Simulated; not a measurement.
**Li: response to strain**

Aim: deform Li (equal xx and yy strain of -1 %) and compute stress, forces and field gradients with LAPW, PAW and all-electron datasets made for the crystal.

Program: an electronic-structure code. Level of theory: DFT LDA, scalar-relativistic. These are calculated values, not measurements.

## (1) The starting structure

Symmetry: Fm-3m, No. 225, cubic system. The conventional cell has a = 4.404 Å, b = 4.404 Å, c = 4.404 Å, α = 90.00°, β = 90.00°, γ = 90.00°. Li (site symmetry m-3m) has 12 Li at 3.11 Å as nearest neighbours.

Coordinates:

```xyz
1
Lattice="0.0000 2.2020 2.2020 2.2020 0.0000 2.2020 2.2020 2.2020 0.0000" Properties=species:S:1:pos:R:3 pbc="T T T"
Li    0.0000    0.0000    0.0000
```

## (2) After the deformation

Space group Fm-3m before, I4/mmm after.

## (3) All-electron LAPW

input.yaml reads:

```yaml
crystal:
  lattice:
    - [0.0, 2.17998, 2.202]
    - [2.17998, 0.0, 2.202]
    - [2.17998, 2.17998, 0.0]
  atoms:
    - { symbol: Li, position: [0.0, 0.0, 0.0] }
kpoints:
  mp_grid: { grid: [16, 16, 16] }
  band_path:
    path:
      - [0.0, 0.0, 0.0]
      - [0.0, 0.5, 0.5]
      - [0.25, 0.75, 0.5]
      - [0.0, 0.5, 0.0]
      - [0.0, 0.0, 0.0]
      - [0.5, 0.5, 0.0]
      - [0.3725125, 0.6274875, 0.0]
      - [-0.3725125, 0.3725125, 0.0]
      - [0.0, 0.0, 0.0]
    npoints: 5
scf:
  occupations: { method: fermi_dirac, width: 0.05 }
hamiltonian:
  xc: lda
  pseudopotentials: { kind: all_electron, lapw: { basis_error: 0.0005 } }
output:
  forces: true
  stress: true
  eigenvalues: true
```

Launch:

```
dft run input.yaml --threads 1 --pin off --max-ram 3072MiB --backend cpu --events-out ev --progress --plain --runs-dir out
```

The program printed (excerpt; [...] marks lines left out):

```text
LAPW: plane waves up to 4.430 Å⁻¹, error target 5.0e-4 eV per atom; small_component_spin mean_spin; Li in spheres of 1.541 Å, 3 of its electrons in bands, Dirac shells []
[...]
Pseudopotentials: kind: all_electron
Pseudopotential: Li, LAPW, valence charge 3, Koelling and Harmon's equation, gaussian nucleus
Functional definition: SPW92
[...]
Crystal: 1 atoms, lattice volume = 20.929 Å³
Basis set: ecut = 74.76516110597144 eV, 27 PW (Γ), exchange–correlation at level 2
Bands: 6, of which v1, the nominal top of the filled ones, is band 2 counted from 1 (1 counted from 0)
Symmetry: 16 space group operations
Space group: I4/mmm (ITA 139), of the structure as read, at distance tolerance 2.8e-5 Å
k-points: 349 of 4096
[...]
SCF iter   1: F=—  HF=-201.643659 eV  |F-HF|=—  |Δ(HF+E_count)|=         —  Δρ=1.58e-3  dr2=5.41e-4  ethr=1.82e-5  ⟨swp⟩=4.1  Hψ=18343  notcnv=0
[...]
SCF iter   4: F=-201.642605 eV  HF=-201.642605 eV  |F-HF|=8.48e-10  |Δ(HF+E_count)|=   1.69e-7  Δρ=1.35e-6  dr2=3.72e-10  ethr=1.84e-8  ⟨swp⟩=2.0  Hψ=5803  notcnv=0
[...]
NSCF: frozen V_eff on 41 k-points
SCF converged after 4 iterations
Free energy (F): -201.642605 eV
[...]
E sigma→0 (E₀):  -201.640784 eV
Entropy (-TS):   -0.003643 eV (-3.643 meV/atom)
Fermi energy:    0.683831 eV
[...]
--- Forces (eV/Å), atoms counted from 1 ---
  atom   1  Li     0.00000000    -0.00000000    -0.00000000
[...]
--- Stress (GPa, compression-positive) ---
       -1.254350      -0.000000       0.000000
       -0.000000      -1.254350       0.000000
        0.000000       0.000000      -1.279812
  P = ⅓ Tr σ = -1.2628 GPa (-12.628 kbar)
--- Band table (eV; the first three rows and the last of 349) ---
  k-point 0: bands = ["-44.9960", "-2.7673", "14.4873", "14.4873", "14.4967", "18.5524"]
[...]
```

It took 3.5 s on 1 thread of Arm Neoverse V2, shared host; peak memory 0.22 GiB.

Result: pressure -1.26 GPa; no gap.

## (4) PAW on the default files

input.yaml reads:

```yaml
crystal:
  lattice:
    - [0.0, 2.17998, 2.202]
    - [2.17998, 0.0, 2.202]
    - [2.17998, 2.17998, 0.0]
  atoms:
    - { symbol: Li, position: [0.0, 0.0, 0.0] }
kpoints:
  mp_grid: { grid: [16, 16, 16] }
scf:
  occupations: { method: fermi_dirac, width: 0.05 }
hamiltonian:
  xc: lda
  pseudopotentials: { kind: paw }
output:
  forces: true
  stress: true
  eigenvalues: true
  efg: { contact_densities: true }
  write_density: true
  write_potential: true
  elf: true
  volumetric_format: npy
```

Launch:

```
dft run input.yaml --threads 1 --pin off --max-ram 3072MiB --backend cpu --events-out ev --progress --plain --runs-dir out
```

The program printed (excerpt; [...] marks lines left out):

```text
[...]
Pseudopotentials: kind: paw
Pseudopotential: Li, paw, valence charge 3, recommended cutoff 420 eV (normal)
Functional definition: SPW92
[...]
Crystal: 1 atoms, lattice volume = 20.929 Å³
Basis set: ecut = 420 eV, 411 PW (Γ)
Bands: 6, of which v1, the nominal top of the filled ones, is band 2 counted from 1 (1 counted from 0)
Symmetry: 16 space group operations
Space group: I4/mmm (ITA 139), of the structure as read, at distance tolerance 2.8e-5 Å
k-points: 349 of 4096
[...]
SCF iter   1: F=—  HF=-201.641578 eV  |F-HF|=—  |Δ(HF+E_count)|=         —  Δρ=4.31e-3  dr2=1.06e-3  ethr=1.77e-3  ⟨swp⟩=3.5  Hψ=16172  notcnv=0
[...]
SCF iter   6: F=-201.637318 eV  HF=-201.637318 eV  |F-HF|=0.00e0  |Δ(HF+E_count)|=  1.59e-12  Δρ=2.79e-9  dr2=4.91e-16  ethr=1.00e-12  ⟨swp⟩=3.0  Hψ=6617  notcnv=0
[...]
SCF converged after 6 iterations
Free energy (F): -201.637318 eV
[...]
E sigma→0 (E₀):  -201.635495 eV
Entropy (-TS):   -0.003645 eV (-3.645 meV/atom)
Fermi energy:    0.791375 eV
[...]
--- Forces (eV/Å), atoms counted from 1 ---
  atom   1  Li     0.00000000    -0.00000000    -0.00000000
[...]
--- Stress (GPa, compression-positive) ---
       -1.261971      -0.000000       0.000000
       -0.000000      -1.261971       0.000000
        0.000000       0.000000      -1.287484
  P = ⅓ Tr σ = -1.2705 GPa (-12.705 kbar)
--- PAW observables at the nuclei: V_zz in 10²¹ V/m², potentials from the cell's mean, atoms counted from 1 ---
  atom   1  Li V_zz =    -0.000619   η = 0.0000   by run symmetry: allowed
            electrostatic potential = -159.898703 V   contact ρ = 91.644646 e/Å³
--- Band table (eV; the first three rows and the last of 349) ---
  k-point 0: bands = ["-44.8560", "-2.6591", "14.5899", "14.5899", "14.5993", "18.6517"]
[...]
```

It took 2.7 s on 1 thread of Arm Neoverse V2, shared host; peak memory 0.33 GiB.

In short: pressure -1.27 GPa; no gap.

The fields are shown in the conventional cell of this run's space group, carried over from its grid by interpolation.

Density in a lattice plane of the grid's cell (edges 3.08 and 4.40 Å, at 0.000 of the third edge), which holds Li.

Ten even steps from ' ' (0.05 e/Å³) to '@' (9.40 e/Å³):
```
**==..                      ..==
::..                          ..
                                
                                
                                
                                
                                
                                
                                
                                
                                
                                
                                
                                
                                
                                
                                
::..                          ..
**==..                      ..==
@@##::                      ::##
```
Columns run along the first of these edges and rows up along the second, over one cell in 16 and 20 even steps from the bottom left corner. Atoms in the plane (fractional): Li at (0.00, 0.00).

ELF in the same plane.

Ten even steps from '0' (0.02) to '9' (1.00):
```
9971002454200179
7630013555310036
1000024555420000
0001245666542100
1123455666554321
4455566666665554
6666666656666666
6666665555566666
6666665555566666
6666665555566666
6666665555566666
6666665555566666
6666666656666666
4455566666665554
1123455666554321
0001245666542100
1000024555420000
7630013555310036
9971002454200179
9992002454200299
```
Columns run along the first of these edges and rows up along the second, over one cell in 16 and 20 even steps from the bottom left corner. Atoms in the plane (fractional): Li at (0.00, 0.00).

Both are smooth fields of the valence electrons: close to the nuclei they are not physical.

The highest ELF values outside the cores: 0.69 between the atoms, 2.2 Å from Li.

## (5) All-electron PAW on datasets made for the crystal

input.yaml: that of step 4 with these lines changed.

```diff
@@ -13,3 +13,3 @@
   xc: lda
-  pseudopotentials: { kind: paw }
+  pseudopotentials: { kind: all_electron, datasets: crystal }
 output:
@@ -19,5 +19 @@
   efg: { contact_densities: true }
-  write_density: true
-  write_potential: true
-  elf: true
-  volumetric_format: npy
```

Launch:

```
dft run input.yaml --threads 1 --pin off --max-ram 3072MiB --backend cpu --events-out ev --progress --plain --runs-dir out
```

The program printed (excerpt; [...] marks lines left out):

```text
[...]
Pseudopotentials: kind: all_electron
Pseudopotential: Li, paw, valence charge 1, recommended cutoff 100 eV (normal), Koelling and Harmon's equation, gaussian nucleus
Functional definition: SPW92
[...]
Crystal: 1 atoms, lattice volume = 20.929 Å³
Basis set: ecut = 100 eV, 59 PW (Γ)
Bands: 5, of which v1, the nominal top of the filled ones, is band 1 counted from 1 (0 counted from 0)
Symmetry: 16 space group operations
Space group: I4/mmm (ITA 139), of the structure as read, at distance tolerance 2.8e-5 Å
k-points: 349 of 4096
[...]
SCF iter   1: F=—  HF=-201.642701 eV  |F-HF|=—  |Δ(HF+E_count)|=         —  Δρ=2.19e-3  dr2=1.20e-3  ethr=1.15e-4  ⟨swp⟩=3.1  Hψ=11781  notcnv=0
[...]
SCF iter   5: F=-201.642757 eV  HF=-201.642757 eV  |F-HF|=1.67e-10  |Δ(HF+E_count)|=   3.75e-7  Δρ=8.22e-7  dr2=1.40e-10  ethr=5.78e-8  ⟨swp⟩=1.8  Hψ=2014  notcnv=0
[...]
SCF converged after 5 iterations
[...]
Past the cutoffs: a stress includes 0.0001 GPa for waves and charges beyond them, in addition to the slope of what the spheres take
In the spheres:  the bands' charges fall short by 5.4e-7 e at most (sound up to 1e-3)
Fermi energy:    0.683786 eV
[...]
  The terms above E_closure are by the made datasets' own strengths, without shells solved beside the bands.
--- Forces (eV/Å), atoms counted from 1 ---
  atom   1  Li    -0.00000000     0.00000000    -0.00000000
[...]
--- Stress (GPa, compression-positive) ---
       -1.256026      -0.000000       0.000000
       -0.000000      -1.256026       0.000000
        0.000000       0.000000      -1.281631
  P = ⅓ Tr σ = -1.2646 GPa (-12.646 kbar)
--- PAW observables at the nuclei: V_zz in 10²¹ V/m², potentials from the cell's mean, atoms counted from 1 ---
  atom   1  Li V_zz =    -0.000528   η = 0.0000   by run symmetry: allowed
            electrostatic potential = -159.539044 V   contact ρ = 91.650754 e/Å³
--- Band table (eV; the first three rows and the last of 349) ---
  k-point 0: bands = ["-2.7673", "14.4867", "14.4867"]
[...]
```

Run time: 2.8 s. Hardware: 1 thread of Arm Neoverse V2, shared host; peak memory 0.26 GiB.

Result: pressure -1.26 GPa; no gap.

## (6) Stress and forces compared

Stress (GPa, compression positive):

```
          method     xx     yy     zz    yz    xz    xy
            LAPW  -1.25  -1.25  -1.28  0.00  0.00  0.00
             PAW  -1.26  -1.26  -1.29  0.00  0.00  0.00
crystal datasets  -1.26  -1.26  -1.28  0.00  0.00  0.00
```

| method | pressure (GPa) | SCF cycles, all passes |
| --- | --- | --- |
| LAPW | -1.26 | 4 |
| PAW | -1.27 | 6 |
| crystal datasets | -1.26 | 5 |

## (7) What came out

```
                                 quantity                                              value
                                 pressure  LAPW -1.26, PAW -1.27, crystal datasets -1.26 GPa
largest shear or deviatoric stress (LAPW)                                           0.02 GPa
```

In words: The largest part of the stress beyond the pressure is 0.02 GPa in size, in the zz component. No run of the undeformed cell stands beside it, so the pressure holds what the given cell had before the change. PAW: stress within 0.01 GPa of LAPW. Crystal datasets: stress within 0.01 GPa of LAPW.
